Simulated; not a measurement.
# RuCO+ (sextet): PBE, r2SCAN, PBE0, B3LYP, wB97M-V, B2PLYP, RPA-PBE over vertical gaps between states, def2-SVP

Aim: run RuCO+ (sextet) with these functionals over vertical gaps between states, and hold them against the top wave-function level at the same points.

Program: an electronic-structure code, Gaussian basis. Level of theory: def2-SVP, all electrons in the functionals, frozen cores in the correlation of double hybrids and RPA. These are calculated values, not measurements.

Plan: PBE, r2SCAN, PBE0, B3LYP, wB97M-V, B2PLYP, RPA-PBE, at charge 1, sextet; charge 1, quartet; charge 1, octet.

5 further runs of the same task are left out: 2 for a known fault of the program, 3 set aside as unsound or not needed.

## 1. What is computed

The geometry is a PBE0/def2-TZVP stationary point (not a proven minimum). No spin-orbit coupling is included. Elements past krypton take def2 core potentials.

3 atoms, charge 1, spin multiplicity 6.

Atoms are counted from 1 here; the program's logs count them from 0.

Bond lengths: Ru1–C2 2.550 Å, C2–O3 1.113 Å. Angles: Ru1–C2–O3 170.5°.

As a file:

```xyz
3

Ru    0.0000    0.0174    2.0667
C     0.0000   -0.0799   -0.4814
O     0.0000    0.0625   -1.5853
```

No dispersion term is added; wB97M-V holds VV10 nonlocal correlation. B3LYP takes the VWN-RPA correlation.

The geometry shown and the zero of energy belong to the point charge 1, sextet. The yardstick, UCCSD(T), and other wave-function levels (R restricted, U unrestricted, valence and pair active spaces) come from earlier runs.

## 2. PBE, charge 1, sextet

File in.yaml:

```yaml
crystal:
  periodic: [false, false, false]
  atoms:
    - {symbol: Ru, position_ang: [0.000000, 0.017415, 2.066718]}
    - {symbol: C, position_ang: [0.000000, -0.079877, -0.481422]}
    - {symbol: O, position_ang: [0.000000, 0.062462, -1.585295]}
basis:
  gaussian: {orbitals: def2-SVP}
total_charge: 1
magnetization: {spin_polarized: true, initial_magnetization: 5}
hamiltonian: {xc: {name: PBE}}
output: {orbitals: {seedname: orbitals}}
```

Started as:

```bash
$ dft run in.yaml --threads 1 --pin off --events-out ev --progress --plain --max-ram 4096MiB --backend cpu
```

Log:

```text
Functional definition: PBE
  name "PBE"
  cite "Perdew, Burke & Ernzerhof, Phys. Rev. Lett. 77, 3865 (1996) doi:10.1103/PhysRevLett.77.3865"
  parent pbe
  parameter kappa = 0.804
  parameter beta = 0.06672455060314922
  exchange = pbe_x(kappa = kappa, mu = beta*pi^2/3)
  correlation = pbe_c(beta = beta)
600 factors; their error is unknown
mean field evaluation 1: about -5629.9754 eV, gradient 5.4e1 eV
mean field evaluation 2: about -5179.4052 eV, gradient 1.7e2 eV
mean field evaluation 4: about -5646.6974 eV, gradient 2.3e1 eV
mean field evaluation 8: about -5649.1305 eV, gradient 2.1e-1 eV
mean field evaluation 16: about -5649.1411 eV, gradient 3.2e-2 eV
mean field evaluation 32: about -5649.1240 eV, gradient 4.2e-5 eV
mean field evaluation 64: about -5649.1240 eV, gradient 3.2e-3 eV
mean field evaluation 96: about -5649.1058 eV, gradient 1.7e0 eV
mean field evaluation 128: about -5649.1126 eV, gradient 1.5e0 eV
mean field evaluation 160: about -5649.1232 eV, gradient 5.3e-3 eV
mean field evaluation 192: about -5649.1104 eV, gradient 1.2e-1 eV
mean field evaluation 224: about -5649.0896 eV, gradient 9.7e-1 eV
mean field -5649.12401160 eV, -207.6014783125 hartree, gradient 2.0e-6 eV, S^2 8.751963; 13 other end points of the search recorded, 0 dependent functions left out
reference -5649.12405179 eV, -207.6014797893 hartree; 17, 12 occupied and 42, 47 virtual orbitals, 600 factors
Total energy: -5649.12405179 eV, -207.6014797893 hartree
```

Wall time 50 s (1 thread of AMD EPYC 7R13, shared host).

From the report: ⟨S²⟩ of the determinant 8.752 (pure sextet: 8.75).

## 3. PBE, charge 1, quartet

Changes to in.yaml since step 2:

```diff
@@ -9,3 +9,3 @@
 total_charge: 1
-magnetization: {spin_polarized: true, initial_magnetization: 5}
+magnetization: {spin_polarized: true, initial_magnetization: 3}
 hamiltonian: {xc: {name: PBE}}
```

The command is unchanged.

Log (excerpt; [...] marks lines left out):

```text
Functional definition: PBE
  name "PBE"
  cite "Perdew, Burke & Ernzerhof, Phys. Rev. Lett. 77, 3865 (1996) doi:10.1103/PhysRevLett.77.3865"
  parent pbe
[...]
600 factors; their error is unknown
[...]
mean field -5650.60914797 eV, -207.6560560673 hartree, gradient 5.4e-6 eV, S^2 3.755879; 6 other end points of the search recorded, 0 dependent functions left out
reference -5650.60918121 eV, -207.6560572891 hartree; 16, 13 occupied and 43, 46 virtual orbitals, 600 factors
Total energy: -5650.60918121 eV, -207.6560572891 hartree
```

Wall time 60 s (1 thread of AMD EPYC 7R13, shared host).

From the report: ⟨S²⟩ of the determinant 3.756 (pure quartet: 3.75).

From charge 1, sextet: -1.485 eV.

## 4. PBE, charge 1, octet

Changes to in.yaml since step 3:

```diff
@@ -9,3 +9,3 @@
 total_charge: 1
-magnetization: {spin_polarized: true, initial_magnetization: 3}
+magnetization: {spin_polarized: true, initial_magnetization: 7}
 hamiltonian: {xc: {name: PBE}}
```

Launched as before.

Log (excerpt; [...] marks lines left out):

```text
Functional definition: PBE
  name "PBE"
  cite "Perdew, Burke & Ernzerhof, Phys. Rev. Lett. 77, 3865 (1996) doi:10.1103/PhysRevLett.77.3865"
  parent pbe
[...]
600 factors; their error is unknown
[...]
mean field -5643.57218329 eV, -207.3974523854 hartree, gradient 4.9e-6 eV, S^2 15.751871; 5 other end points of the search recorded, 0 dependent functions left out
reference -5643.57222342 eV, -207.3974538600 hartree; 18, 11 occupied and 41, 48 virtual orbitals, 600 factors
Total energy: -5643.57222342 eV, -207.3974538600 hartree
```

Run time: 17 s. Hardware: 1 thread of AMD EPYC 7R13, shared host.

From the report: ⟨S²⟩ of the determinant 15.752 (pure octet: 15.75).

From charge 1, sextet: +5.552 eV.

## 5. r2SCAN, charge 1, sextet

Changes to in.yaml since step 4:

```diff
@@ -9,4 +9,3 @@
 total_charge: 1
-magnetization: {spin_polarized: true, initial_magnetization: 7}
-hamiltonian: {xc: {name: PBE}}
-output: {orbitals: {seedname: orbitals}}
+magnetization: {spin_polarized: true, initial_magnetization: 5}
+hamiltonian: {xc: {name: r2SCAN}}
```

The command is unchanged.

Log (excerpt; [...] marks lines left out):

```text
Functional definition: r2SCAN
  name "r2SCAN"
  cite "Furness, Kaplan, Ning, Perdew & Sun, J. Phys. Chem. Lett. 11, 8208 (2020) doi:10.1021/acs.jpclett.0c02405"
  cite "Furness, Kaplan, Ning, Perdew & Sun, J. Phys. Chem. Lett. 11, 9248 (2020) doi:10.1021/acs.jpclett.0c03077"
  parent r2scan
[...]
600 factors; their error is unknown
[...]
mean field -5651.65974904 eV, -207.6946649447 hartree, gradient 5.1e-6 eV, S^2 8.753984; 5 other end points of the search recorded, 0 dependent functions left out
reference -5651.65976414 eV, -207.6946654995 hartree; 17, 12 occupied and 42, 47 virtual orbitals, 600 factors
Total energy: -5651.65976414 eV, -207.6946654995 hartree
```

Wall time 75 s (1 thread of AMD EPYC 7R13, shared host).

From the report: ⟨S²⟩ of the determinant 8.754 (pure sextet: 8.75).

## 6. r2SCAN, charge 1, quartet

Changes to in.yaml since step 5:

```diff
@@ -9,3 +9,3 @@
 total_charge: 1
-magnetization: {spin_polarized: true, initial_magnetization: 5}
+magnetization: {spin_polarized: true, initial_magnetization: 3}
 hamiltonian: {xc: {name: r2SCAN}}
```

Launched as before.

Log (excerpt; [...] marks lines left out):

```text
Functional definition: r2SCAN
  name "r2SCAN"
  cite "Furness, Kaplan, Ning, Perdew & Sun, J. Phys. Chem. Lett. 11, 8208 (2020) doi:10.1021/acs.jpclett.0c02405"
  cite "Furness, Kaplan, Ning, Perdew & Sun, J. Phys. Chem. Lett. 11, 9248 (2020) doi:10.1021/acs.jpclett.0c03077"
  parent r2scan
[...]
600 factors; their error is unknown
[...]
mean field -5652.83186049 eV, -207.7377392460 hartree, gradient 7.3e-6 eV, S^2 3.758778; 4 other end points of the search recorded, 0 dependent functions left out
reference -5652.83186927 eV, -207.7377395688 hartree; 16, 13 occupied and 43, 46 virtual orbitals, 600 factors
Total energy: -5652.83186927 eV, -207.7377395688 hartree
```

Wall time 59 s (1 thread of AMD EPYC 7R13, shared host).

From the report: ⟨S²⟩ of the determinant 3.759 (pure quartet: 3.75).

From charge 1, sextet: -1.172 eV.

## 7. r2SCAN, charge 1, octet

Changes to in.yaml since step 6:

```diff
@@ -9,3 +9,4 @@
 total_charge: 1
-magnetization: {spin_polarized: true, initial_magnetization: 3}
+magnetization: {spin_polarized: true, initial_magnetization: 7}
 hamiltonian: {xc: {name: r2SCAN}}
+output: {forces: true}
```

Same command.

Log (excerpt; [...] marks lines left out):

```text
Functional definition: r2SCAN
  name "r2SCAN"
  cite "Furness, Kaplan, Ning, Perdew & Sun, J. Phys. Chem. Lett. 11, 8208 (2020) doi:10.1021/acs.jpclett.0c02405"
  cite "Furness, Kaplan, Ning, Perdew & Sun, J. Phys. Chem. Lett. 11, 9248 (2020) doi:10.1021/acs.jpclett.0c03077"
  parent r2scan
[...]
600 factors; their error is unknown
[...]
mean field -5646.38185239 eV, -207.5007058203 hartree, gradient 1.0e-10 eV, S^2 15.753972; 4 other end points of the search recorded, 0 dependent functions left out
[...]
reference -5646.38186956 eV, -207.5007064513 hartree; 18, 11 occupied and 41, 48 virtual orbitals, 600 factors
Total energy: -5646.38186956 eV, -207.5007064513 hartree
Atom 0 at     0.000000     0.017415     2.066718 Å, force     0.000000    -0.106306    -1.620920 eV/Å
Atom 1 at     0.000000    -0.079877    -0.481422 Å, force     0.000000    -0.350219     5.956516 eV/Å
Atom 2 at     0.000000     0.062462    -1.585295 Å, force    -0.000000     0.456525    -4.335596 eV/Å
Dipole moment:     0.000000    -0.016769     0.416892 e Å
```

It took 28 s on 1 thread of AMD EPYC 7R13, shared host.

From the report: ⟨S²⟩ of the determinant 15.754 (pure octet: 15.75).

From charge 1, sextet: +5.278 eV.

## 8. PBE0, charge 1, sextet

Changes to in.yaml since step 7:

```diff
@@ -9,4 +9,4 @@
 total_charge: 1
-magnetization: {spin_polarized: true, initial_magnetization: 7}
-hamiltonian: {xc: {name: r2SCAN}}
-output: {forces: true}
+magnetization: {spin_polarized: true, initial_magnetization: 5}
+hamiltonian: {xc: {name: PBE0}}
+output: {orbitals: {seedname: orbitals}}
```

The command is unchanged.

Log (excerpt; [...] marks lines left out):

```text
Functional definition: PBE0
  name "PBE0"
  cite "Adamo & Barone, J. Chem. Phys. 110, 6158 (1999) doi:10.1063/1.478522"
  cite "Perdew, Burke & Ernzerhof, Phys. Rev. Lett. 77, 3865 (1996) doi:10.1103/PhysRevLett.77.3865"
  parent pbe
[...]
606 factors; integrals over basis functions are off by at most 8.6e-4 eV
[...]
mean field -5648.52528668 eV, -207.5794755774 hartree, gradient 4.2e-6 eV, S^2 8.751972; 4 other end points of the search recorded, 0 dependent functions left out
reference -5648.52531655 eV, -207.5794766753 hartree; 17, 12 occupied and 42, 47 virtual orbitals, 606 factors
Total energy: -5648.52531655 eV, -207.5794766753 hartree
```

It took 12 s on 1 thread of AMD EPYC 7R13, shared host.

From the report: ⟨S²⟩ of the determinant 8.752 (pure sextet: 8.75).

Orbitals, density, ELF and potential are computed afterwards from the orbital file.

Frontier orbitals at PBE0/def2-SVP (alpha spin), with the share of their density that lies nearest to each atom:

```csv
orbital,energy (eV),lies on
HOMO,-11.81,Ru1 91 %; C2 8 %
LUMO,-7.21,C2 46 %; Ru1 35 %; O3 19 %
```

ELF in a plane through or near 3 of the atoms.

Ten even steps from '0' (0.00) to '9' (0.98):
```
0000000000000000000000000000
0000000000000000000000000000
0000000000000000000111000000
0000000000001210001111110000
0000000111123540001111111100
0000000222234651001111111100
0000002454456882111211112200
0000014777766994114552112210
0000036888861796127775212320
0000037983864296137327422331
0000037974862495137327423331
0000036986874793126776323431
0000025888766782013553223420
0000013666444551001221234420
0000001344222210001111234300
0000000222111110000111234300
0000000000000000001112232100
0000000000000000000112210000
0000000000000000000011100000
0000000000000000000000000000
```
The map spans 9.3 Å across and 5.4 Å up, centred on the molecule. Atoms in the plane (x, y in Å): Ru1 (2.1, 0.0), C2 (-0.5, 0.1), O3 (-1.6, -0.1).

On the surface of density 0.002 e/bohr³ the electrostatic potential runs from 3.54 V near O3 to 7.54 V near Ru1.

The spin density lies nearest to Ru1 97 %.

## 9. PBE0, charge 1, quartet

Changes to in.yaml since step 8:

```diff
@@ -9,3 +9,3 @@
 total_charge: 1
-magnetization: {spin_polarized: true, initial_magnetization: 5}
+magnetization: {spin_polarized: true, initial_magnetization: 3}
 hamiltonian: {xc: {name: PBE0}}
```

Same command.

Log (excerpt; [...] marks lines left out):

```text
Functional definition: PBE0
  name "PBE0"
  cite "Adamo & Barone, J. Chem. Phys. 110, 6158 (1999) doi:10.1063/1.478522"
  cite "Perdew, Burke & Ernzerhof, Phys. Rev. Lett. 77, 3865 (1996) doi:10.1103/PhysRevLett.77.3865"
  parent pbe
[...]
606 factors; integrals over basis functions are off by at most 8.6e-4 eV
[...]
mean field -5649.98728797 eV, -207.6332031341 hartree, gradient 5.7e-6 eV, S^2 3.754460; 5 other end points of the search recorded, 0 dependent functions left out
reference -5649.98731029 eV, -207.6332039540 hartree; 16, 13 occupied and 43, 46 virtual orbitals, 606 factors
Total energy: -5649.98731029 eV, -207.6332039540 hartree
```

It took 31 s on 1 thread of AMD EPYC 7R13, shared host.

From the report: ⟨S²⟩ of the determinant 3.754 (pure quartet: 3.75).

From charge 1, sextet: -1.462 eV.

## 10. PBE0, charge 1, octet

Changes to in.yaml since step 9:

```diff
@@ -9,4 +9,4 @@
 total_charge: 1
-magnetization: {spin_polarized: true, initial_magnetization: 3}
+magnetization: {spin_polarized: true, initial_magnetization: 7}
 hamiltonian: {xc: {name: PBE0}}
-output: {orbitals: {seedname: orbitals}}
+output: {forces: true, orbitals: {seedname: orbitals}}
```

Launched as before.

Log (excerpt; [...] marks lines left out):

```text
Functional definition: PBE0
  name "PBE0"
  cite "Adamo & Barone, J. Chem. Phys. 110, 6158 (1999) doi:10.1063/1.478522"
  cite "Perdew, Burke & Ernzerhof, Phys. Rev. Lett. 77, 3865 (1996) doi:10.1103/PhysRevLett.77.3865"
  parent pbe
[...]
606 factors; integrals over basis functions are off by at most 8.6e-4 eV
[...]
mean field -5642.75087556 eV, -207.3672698828 hartree, gradient 3.2e-11 eV, S^2 15.752474; 6 other end points of the search recorded, 0 dependent functions left out
[...]
reference -5642.75090547 eV, -207.3672709819 hartree; 18, 11 occupied and 41, 48 virtual orbitals, 606 factors
Total energy: -5642.75090547 eV, -207.3672709819 hartree
Atom 0 at     0.000000     0.017415     2.066718 Å, force     0.000000    -0.109081    -1.647941 eV/Å
Atom 1 at     0.000000    -0.079877    -0.481422 Å, force    -0.000000    -0.181354     4.726679 eV/Å
Atom 2 at     0.000000     0.062462    -1.585295 Å, force    -0.000000     0.290435    -3.078738 eV/Å
Dipole moment:     0.000000     0.013640     0.395106 e Å
```

Run time: 26 s. Hardware: 1 thread of AMD EPYC 7R13, shared host.

From the report: ⟨S²⟩ of the determinant 15.752 (pure octet: 15.75).

From charge 1, sextet: +5.774 eV.

## 11. B3LYP, charge 1, sextet

Changes to in.yaml since step 10:

```diff
@@ -9,4 +9,3 @@
 total_charge: 1
-magnetization: {spin_polarized: true, initial_magnetization: 7}
-hamiltonian: {xc: {name: PBE0}}
-output: {forces: true, orbitals: {seedname: orbitals}}
+magnetization: {spin_polarized: true, initial_magnetization: 5}
+hamiltonian: {xc: {name: B3LYP}}
```

Same command.

Log (excerpt; [...] marks lines left out):

```text
Functional definition: B3LYP
  name "B3LYP"
  cite "Stephens, Devlin, Chabalowski & Frisch, J. Phys. Chem. 98, 11623 (1994) doi:10.1021/j100096a001"
  cite "Becke, Phys. Rev. A 38, 3098 (1988) doi:10.1103/PhysRevA.38.3098"
  cite "Lee, Yang & Parr, Phys. Rev. B 37, 785 (1988) doi:10.1103/PhysRevB.37.785"
  cite "Vosko, Wilk & Nusair, Can. J. Phys. 58, 1200 (1980) doi:10.1139/p80-159"
[...]
606 factors; integrals over basis functions are off by at most 8.6e-4 eV
[...]
mean field -5652.95857865 eV, -207.7423960525 hartree, gradient 2.7e-6 eV, S^2 8.751588; 7 other end points of the search recorded, 0 dependent functions left out
reference -5652.95877307 eV, -207.7424031974 hartree; 17, 12 occupied and 42, 47 virtual orbitals, 606 factors
Total energy: -5652.95877307 eV, -207.7424031974 hartree
```

Wall time 30 s (1 thread of AMD EPYC 7R13, shared host).

From the report: ⟨S²⟩ of the determinant 8.752 (pure sextet: 8.75).

## 12. B3LYP, charge 1, quartet

Changes to in.yaml since step 11:

```diff
@@ -9,3 +9,3 @@
 total_charge: 1
-magnetization: {spin_polarized: true, initial_magnetization: 5}
+magnetization: {spin_polarized: true, initial_magnetization: 3}
 hamiltonian: {xc: {name: B3LYP}}
```

Launched as before.

Log (excerpt; [...] marks lines left out):

```text
Functional definition: B3LYP
  name "B3LYP"
  cite "Stephens, Devlin, Chabalowski & Frisch, J. Phys. Chem. 98, 11623 (1994) doi:10.1021/j100096a001"
  cite "Becke, Phys. Rev. A 38, 3098 (1988) doi:10.1103/PhysRevA.38.3098"
  cite "Lee, Yang & Parr, Phys. Rev. B 37, 785 (1988) doi:10.1103/PhysRevB.37.785"
  cite "Vosko, Wilk & Nusair, Can. J. Phys. 58, 1200 (1980) doi:10.1139/p80-159"
[...]
606 factors; integrals over basis functions are off by at most 8.6e-4 eV
[...]
mean field -5654.58205653 eV, -207.8020577643 hartree, gradient 4.3e-6 eV, S^2 3.754397; 7 other end points of the search recorded, 0 dependent functions left out
reference -5654.58224693 eV, -207.8020647613 hartree; 16, 13 occupied and 43, 46 virtual orbitals, 606 factors
Total energy: -5654.58224693 eV, -207.8020647613 hartree
```

Wall time 32 s (1 thread of AMD EPYC 7R13, shared host).

From the report: ⟨S²⟩ of the determinant 3.754 (pure quartet: 3.75).

From charge 1, sextet: -1.623 eV.

## 13. B3LYP, charge 1, octet

Changes to in.yaml since step 12:

```diff
@@ -9,3 +9,3 @@
 total_charge: 1
-magnetization: {spin_polarized: true, initial_magnetization: 3}
+magnetization: {spin_polarized: true, initial_magnetization: 7}
 hamiltonian: {xc: {name: B3LYP}}
```

Launched as before.

Log (excerpt; [...] marks lines left out):

```text
Functional definition: B3LYP
  name "B3LYP"
  cite "Stephens, Devlin, Chabalowski & Frisch, J. Phys. Chem. 98, 11623 (1994) doi:10.1021/j100096a001"
  cite "Becke, Phys. Rev. A 38, 3098 (1988) doi:10.1103/PhysRevA.38.3098"
  cite "Lee, Yang & Parr, Phys. Rev. B 37, 785 (1988) doi:10.1103/PhysRevB.37.785"
  cite "Vosko, Wilk & Nusair, Can. J. Phys. 58, 1200 (1980) doi:10.1139/p80-159"
[...]
606 factors; integrals over basis functions are off by at most 8.6e-4 eV
[...]
mean field -5646.95320285 eV, -207.5217025624 hartree, gradient 5.0e-6 eV, S^2 15.753043; 7 other end points of the search recorded, 0 dependent functions left out
reference -5646.95340361 eV, -207.5217099401 hartree; 18, 11 occupied and 41, 48 virtual orbitals, 606 factors
Total energy: -5646.95340361 eV, -207.5217099401 hartree
```

Run time: 28 s. Hardware: 1 thread of AMD EPYC 7R13, shared host.

From the report: ⟨S²⟩ of the determinant 15.753 (pure octet: 15.75).

From charge 1, sextet: +6.005 eV.

## 14. wB97M-V, charge 1, sextet

Changes to in.yaml since step 13:

```diff
@@ -9,3 +9,4 @@
 total_charge: 1
-magnetization: {spin_polarized: true, initial_magnetization: 7}
-hamiltonian: {xc: {name: B3LYP}}
+magnetization: {spin_polarized: true, initial_magnetization: 5}
+hamiltonian: {xc: {name: wB97M-V}}
+output: {orbitals: {seedname: orbitals}}
```

Same command.

Log (excerpt; [...] marks lines left out):

```text
Functional definition: wB97M-V
  name "wB97M-V"
  cite "Mardirossian & Head-Gordon, J. Chem. Phys. 144, 214110 (2016) doi:10.1063/1.4952647"
  cite "Becke, J. Chem. Phys. 107, 8554 (1997) doi:10.1063/1.475007"
  cite "Vydrov & Van Voorhis, J. Chem. Phys. 133, 244103 (2010) doi:10.1063/1.3521275"
  # Of w^i u^j: cxij and so on, Table III.
[...]
  gx(w, u) = 1 - cx + cx01*u + cx10*w
  gss(w, u) = css00 + css04*u^4 + css10*w + css20*w^2 + css43*w^4*u^3
  gos(w, u) = cos00 + cos10*w + (cos20 + cos21*u)*w^2 + (cos60 + cos61*u)*w^6
[...]
      + integral(e_c_pw_mod_opposite_spin*gos(b97_w_opposite, b97_u_opposite)) + vv10(b, c)
606 factors; integrals over basis functions are off by at most 8.6e-4 eV
133 factors; integrals over basis functions are off by at most 2.1e-5 eV
[...]
mean field -5649.09090759 eV, -207.6002617624 hartree, gradient 3.8e-6 eV, S^2 8.751659; 5 other end points of the search recorded, 0 dependent functions left out
reference -5649.09094599 eV, -207.6002631736 hartree; 17, 12 occupied and 42, 47 virtual orbitals, 606 factors
Total energy: -5649.09094599 eV, -207.6002631736 hartree
```

Run time: 40 s. Hardware: 1 thread of AMD EPYC 7R13, shared host; peak memory 0.32 GiB.

From the report: ⟨S²⟩ of the determinant 8.752 (pure sextet: 8.75).

## 15. wB97M-V, charge 1, quartet

Changes to in.yaml since step 14:

```diff
@@ -9,3 +9,3 @@
 total_charge: 1
-magnetization: {spin_polarized: true, initial_magnetization: 5}
+magnetization: {spin_polarized: true, initial_magnetization: 3}
 hamiltonian: {xc: {name: wB97M-V}}
```

Same command.

Log (excerpt; [...] marks lines left out):

```text
Functional definition: wB97M-V
  name "wB97M-V"
  cite "Mardirossian & Head-Gordon, J. Chem. Phys. 144, 214110 (2016) doi:10.1063/1.4952647"
  cite "Becke, J. Chem. Phys. 107, 8554 (1997) doi:10.1063/1.475007"
  cite "Vydrov & Van Voorhis, J. Chem. Phys. 133, 244103 (2010) doi:10.1063/1.3521275"
  # Of w^i u^j: cxij and so on, Table III.
[...]
  gx(w, u) = 1 - cx + cx01*u + cx10*w
  gss(w, u) = css00 + css04*u^4 + css10*w + css20*w^2 + css43*w^4*u^3
  gos(w, u) = cos00 + cos10*w + (cos20 + cos21*u)*w^2 + (cos60 + cos61*u)*w^6
[...]
      + integral(e_c_pw_mod_opposite_spin*gos(b97_w_opposite, b97_u_opposite)) + vv10(b, c)
606 factors; integrals over basis functions are off by at most 8.6e-4 eV
133 factors; integrals over basis functions are off by at most 2.1e-5 eV
[...]
mean field -5650.89791940 eV, -207.6666682216 hartree, gradient 5.5e-6 eV, S^2 3.754176; 5 other end points of the search recorded, 0 dependent functions left out
reference -5650.89795716 eV, -207.6666696093 hartree; 16, 13 occupied and 43, 46 virtual orbitals, 606 factors
Total energy: -5650.89795716 eV, -207.6666696093 hartree
```

It took 84 s on 1 thread of AMD EPYC 7R13, shared host; peak memory 0.32 GiB.

From the report: ⟨S²⟩ of the determinant 3.754 (pure quartet: 3.75).

From charge 1, sextet: -1.807 eV.

[end of part 1 of 2]
